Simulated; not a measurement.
**AgCl (Fm-3m): the equilibrium volume**

At what volume is AgCl (Fm-3m) free of pressure?

Computed with an electronic-structure code (DFT PBEsol, scalar-relativistic, plane waves, PAW, unless a step's input says otherwise).

## 1. The structure to begin with

The structure is cubic, space group Fm-3m (No. 225). The conventional cell has a = 5.565 Å, b = 5.565 Å, c = 5.565 Å, α = 90.00°, β = 90.00°, γ = 90.00°. Ag (site symmetry m-3m) is surrounded by 6 Cl at 2.78 Å. Around Cl (site symmetry m-3m) lie 6 Ag at 2.78 Å.

Coordinates:

```
Ag Cl
1.0
     0.00000    2.78236    2.78236
     2.78236    0.00000    2.78236
     2.78236    2.78236    0.00000
Ag Cl
1 1
Direct
  0.50000 0.50000 0.50000
  0.00000 0.00000 0.00000
```

## 2. At the starting volume

input.yaml reads:

```yaml
crystal:
  lattice:
    - [0.0, 2.7823631906, 2.7823631906]
    - [2.7823631906, 0.0, 2.7823631906]
    - [2.7823631906, 2.7823631906, 0.0]
  atoms:
    - { symbol: Ag, position: [0.5, 0.5, 0.5] }
    - { symbol: Cl, position: [0.0, 0.0, 0.0] }
basis:
  ecutwfc: 420
  ecutrho_ratio: 4
kpoints:
  mp_grid: { grid: [10, 10, 10] }
hamiltonian:
  xc: pbesol
scf:
  occupations: { method: gaussian, width: 0.05 }
output:
  forces: true
  stress: true
  eigenvalues: true
```

Run with:

```console
$ dft run input.yaml --threads 8 --pin off --max-ram 15360MiB --backend cpu --events-out ev --progress --plain --runs-dir out
```

Log, shortened:

```text
Warning: RAYON_NUM_THREADS=8 ignored (pool sized by the plan → 8); use --threads N
[...]
Pseudopotentials: kind: paw
Pseudopotential: Ag, paw, valence charge 19, recommended cutoff 420 eV (normal), Ag.paw
Pseudopotential: Cl, paw, valence charge 7, recommended cutoff 420 eV (normal), Cl.paw
Functional definition: PBEsol
[...]
Crystal: 2 atoms, lattice volume = 43.080 Å³
Basis set: ecut = 420 eV, 869 PW (Γ), exchange–correlation on 54×54×54 points (8 copies of the dense FFT grid, shifted against one another)
Bands: 17, of which v1, the nominal top of the filled ones, is band 13 counted from 1 (12 counted from 0)
Symmetry: 48 space group operations
Space group: Fm-3m (ITA 225), of the structure as read, at distance tolerance 3.5e-5 Å
k-points: 47 of 1000
[...]
SCF iter   1: F=—  HF=-8583.785627 eV  |F-HF|=—  |Δ(HF+E_count)|=         —  Δρ=7.31e-3  dr2=2.55e-2  ethr=1.77e-3  ⟨swp⟩=5.7  Hψ=3805  notcnv=0
[...]
SCF iter   6: F=-8583.777967 eV  HF=-8583.777967 eV  |F-HF|=2.50e-9  |Δ(HF+E_count)|=   6.00e-8  Δρ=4.65e-6  dr2=6.83e-9  ethr=3.85e-10  ⟨swp⟩=5.1  Hψ=3470  notcnv=0
[...]
SCF converged after 6 iterations
Free energy (F): -8583.777967 eV
[...]
E sigma→0 (E₀):  -8583.777967 eV
Fermi energy:    8.199649 eV
[...]
--- Forces (eV/Å), atoms counted from 1 ---
  atom   1  Ag     0.00000000    -0.00000000     0.00000000
  atom   2  Cl    -0.00000000     0.00000000    -0.00000000
[...]
--- Stress (GPa, compression-positive) ---
       -3.049114      -0.000000      -0.000000
       -0.000000      -3.049114      -0.000000
        0.000000       0.000000      -3.049114
  P = ⅓ Tr σ = -3.0491 GPa (-30.491 kbar)
--- Band table (eV; the first three rows and the last of 47) ---
  k-point 0: bands = ["-81.7943", "-45.3516", "-45.3516", "-45.3516", "-7.2465", "5.3935", "5.3935", "5.3935", "5.4312", "5.4312", "5.5402", "5.5402", "5.5402", "8.5639", "18.4071", "18.4071", "18.4071"]
[...]
```

Wall time 0.44 s (8 threads of Arm Neoverse V2, shared host); peak memory 0.34 GiB.

Read off: volume 21.540 Å³/atom, pressure -3.05 GPa, gap on the mesh 0.74 eV.

## 3. Volume 21.102 Å³/atom

Changes to input.yaml since step 2:

```diff
@@ -2,5 +2,5 @@
   lattice:
-    - [0.0, 2.7823631906, 2.7823631906]
-    - [2.7823631906, 0.0, 2.7823631906]
-    - [2.7823631906, 2.7823631906, 0.0]
+    - [0.0, 2.7633812242, 2.7633812242]
+    - [2.7633812242, 0.0, 2.7633812242]
+    - [2.7633812242, 2.7633812242, 0.0]
   atoms:
```

Run with:

```console
$ dft run input.yaml --threads 8 --pin off --max-ram 15360MiB --backend cpu --events-out ev --progress --plain --runs-dir out
```

Log, shortened:

```text
Warning: RAYON_NUM_THREADS=8 ignored (pool sized by the plan → 8); use --threads N
[...]
Pseudopotentials: kind: paw
Pseudopotential: Ag, paw, valence charge 19, recommended cutoff 420 eV (normal), Ag.paw
Pseudopotential: Cl, paw, valence charge 7, recommended cutoff 420 eV (normal), Cl.paw
Functional definition: PBEsol
[...]
Crystal: 2 atoms, lattice volume = 42.204 Å³
Basis set: ecut = 420 eV, 869 PW (Γ), exchange–correlation on 54×54×54 points (8 copies of the dense FFT grid, shifted against one another)
Bands: 17, of which v1, the nominal top of the filled ones, is band 13 counted from 1 (12 counted from 0)
Symmetry: 48 space group operations
Space group: Fm-3m (ITA 225), of the structure as read, at distance tolerance 3.5e-5 Å
k-points: 47 of 1000
[...]
SCF iter   1: F=—  HF=-8583.800151 eV  |F-HF|=—  |Δ(HF+E_count)|=         —  Δρ=7.51e-3  dr2=2.59e-2  ethr=1.77e-3  ⟨swp⟩=5.7  Hψ=3814  notcnv=0
[...]
SCF iter   6: F=-8583.792326 eV  HF=-8583.792326 eV  |F-HF|=4.23e-9  |Δ(HF+E_count)|=   6.20e-8  Δρ=4.92e-6  dr2=8.31e-9  ethr=3.85e-10  ⟨swp⟩=5.1  Hψ=3458  notcnv=0
[...]
SCF converged after 6 iterations
Free energy (F): -8583.792326 eV
[...]
E sigma→0 (E₀):  -8583.792326 eV
Fermi energy:    8.544916 eV
[...]
--- Forces (eV/Å), atoms counted from 1 ---
  atom   1  Ag     0.00000000    -0.00000000     0.00000000
  atom   2  Cl    -0.00000000     0.00000000    -0.00000000
[...]
--- Stress (GPa, compression-positive) ---
       -2.184831      -0.000000      -0.000000
       -0.000000      -2.184831      -0.000000
       -0.000000      -0.000000      -2.184831
  P = ⅓ Tr σ = -2.1848 GPa (-21.848 kbar)
--- Band table (eV; the first three rows and the last of 47) ---
  k-point 0: bands = ["-81.5119", "-45.0693", "-45.0693", "-45.0693", "-7.0366", "5.6572", "5.6572", "5.6572", "5.6961", "5.6961", "5.8038", "5.8038", "5.8038", "8.9063", "18.7430", "18.7430", "18.7430"]
[...]
```

Wall time 0.41 s (8 threads of Arm Neoverse V2, shared host); peak memory 0.34 GiB.

In short: volume 21.102 Å³/atom, pressure -2.18 GPa, gap on the mesh 0.73 eV.

## 4. Next volume: 20.178 Å³/atom

Changes to input.yaml since step 3:

```diff
@@ -2,5 +2,5 @@
   lattice:
-    - [0.0, 2.7633812242, 2.7633812242]
-    - [2.7633812242, 0.0, 2.7633812242]
-    - [2.7633812242, 2.7633812242, 0.0]
+    - [0.0, 2.7224558337, 2.7224558337]
+    - [2.7224558337, 0.0, 2.7224558337]
+    - [2.7224558337, 2.7224558337, 0.0]
   atoms:
```

Run with:

```console
$ dft run input.yaml --threads 8 --pin off --max-ram 15360MiB --backend cpu --events-out ev --progress --plain --runs-dir out
```

Log, shortened:

```text
Warning: RAYON_NUM_THREADS=8 ignored (pool sized by the plan → 8); use --threads N
[...]
Pseudopotentials: kind: paw
Pseudopotential: Ag, paw, valence charge 19, recommended cutoff 420 eV (normal), Ag.paw
Pseudopotential: Cl, paw, valence charge 7, recommended cutoff 420 eV (normal), Cl.paw
Functional definition: PBEsol
[...]
Crystal: 2 atoms, lattice volume = 40.356 Å³
Basis set: ecut = 420 eV, 749 PW (Γ), exchange–correlation on 54×54×54 points (8 copies of the dense FFT grid, shifted against one another)
Bands: 17, of which v1, the nominal top of the filled ones, is band 13 counted from 1 (12 counted from 0)
Symmetry: 48 space group operations
Space group: Fm-3m (ITA 225), of the structure as read, at distance tolerance 3.4e-5 Å
k-points: 47 of 1000
[...]
SCF iter   1: F=—  HF=-8583.813299 eV  |F-HF|=—  |Δ(HF+E_count)|=         —  Δρ=7.95e-3  dr2=2.71e-2  ethr=1.77e-3  ⟨swp⟩=5.8  Hψ=3835  notcnv=0
[...]
SCF iter   6: F=-8583.805084 eV  HF=-8583.805084 eV  |F-HF|=5.15e-9  |Δ(HF+E_count)|=   6.54e-8  Δρ=5.43e-6  dr2=1.05e-8  ethr=3.85e-10  ⟨swp⟩=5.1  Hψ=3474  notcnv=0
[...]
SCF converged after 6 iterations
Free energy (F): -8583.805084 eV
[...]
E sigma→0 (E₀):  -8583.805084 eV
Fermi energy:    9.328127 eV
[...]
--- Forces (eV/Å), atoms counted from 1 ---
  atom   1  Ag     0.00000000    -0.00000000     0.00000000
  atom   2  Cl    -0.00000000     0.00000000     0.00000000
[...]
--- Stress (GPa, compression-positive) ---
        0.080943       0.000000      -0.000000
        0.000000       0.080943      -0.000000
        0.000000       0.000000       0.080943
  P = ⅓ Tr σ = 0.0809 GPa (0.809 kbar)
--- Band table (eV; the first three rows and the last of 47) ---
  k-point 0: bands = ["-80.8798", "-44.4377", "-44.4377", "-44.4377", "-6.5651", "6.2452", "6.2452", "6.2452", "6.2872", "6.2872", "6.4011", "6.4011", "6.4011", "9.6869", "19.5000", "19.5000", "19.5000"]
[...]
```

Wall time 0.4 s (8 threads of Arm Neoverse V2, shared host); peak memory 0.34 GiB.

Result: volume 20.178 Å³/atom, pressure 0.08 GPa, mesh gap 0.72 eV.

## 5. The way to zero pressure

```
step   level      mesh  relaxed  volume (Å³/atom)  pressure (GPa)
   2  PBEsol  10×10×10  nothing            21.540           -3.05
   3  PBEsol  10×10×10  nothing            21.102           -2.18
   4  PBEsol  10×10×10  nothing            20.178            0.08
```

The cell before and after:

| cell as typed | before | after | change |
| --- | --- | --- | --- |
| a (Å) | 3.935 | 3.850 | -2.2 % |
| b (Å) | 3.935 | 3.850 | -2.2 % |
| c (Å) | 3.935 | 3.850 | -2.2 % |
| volume (Å³/atom) | 21.540 | 20.178 | -6.3 % |
| shortest distance (Å) | 2.782 | 2.722 | -2.2 % |
| space group | Fm-3m | Fm-3m | same |

## 6. Outcome

| quantity | value |
| --- | --- |
| volume | 20.178 Å³/atom |
| pressure | 0.08 GPa |
| conventional cell | a = 5.445 Å, b = 5.445 Å, c = 5.445 Å, α = 90.00°, β = 90.00°, γ = 90.00° |
| gap on the mesh | 0.72 eV |

**Reading.** From the first run shown, the volume went from 21.54 to 20.18 Å³/atom (-6.3 %) in 3 runs, where the pressure is zero within 0.08 GPa.

The gaps are Kohn-Sham values of a semilocal functional, not quasiparticle or optical gaps. Such gaps usually fall short of the measured ones.
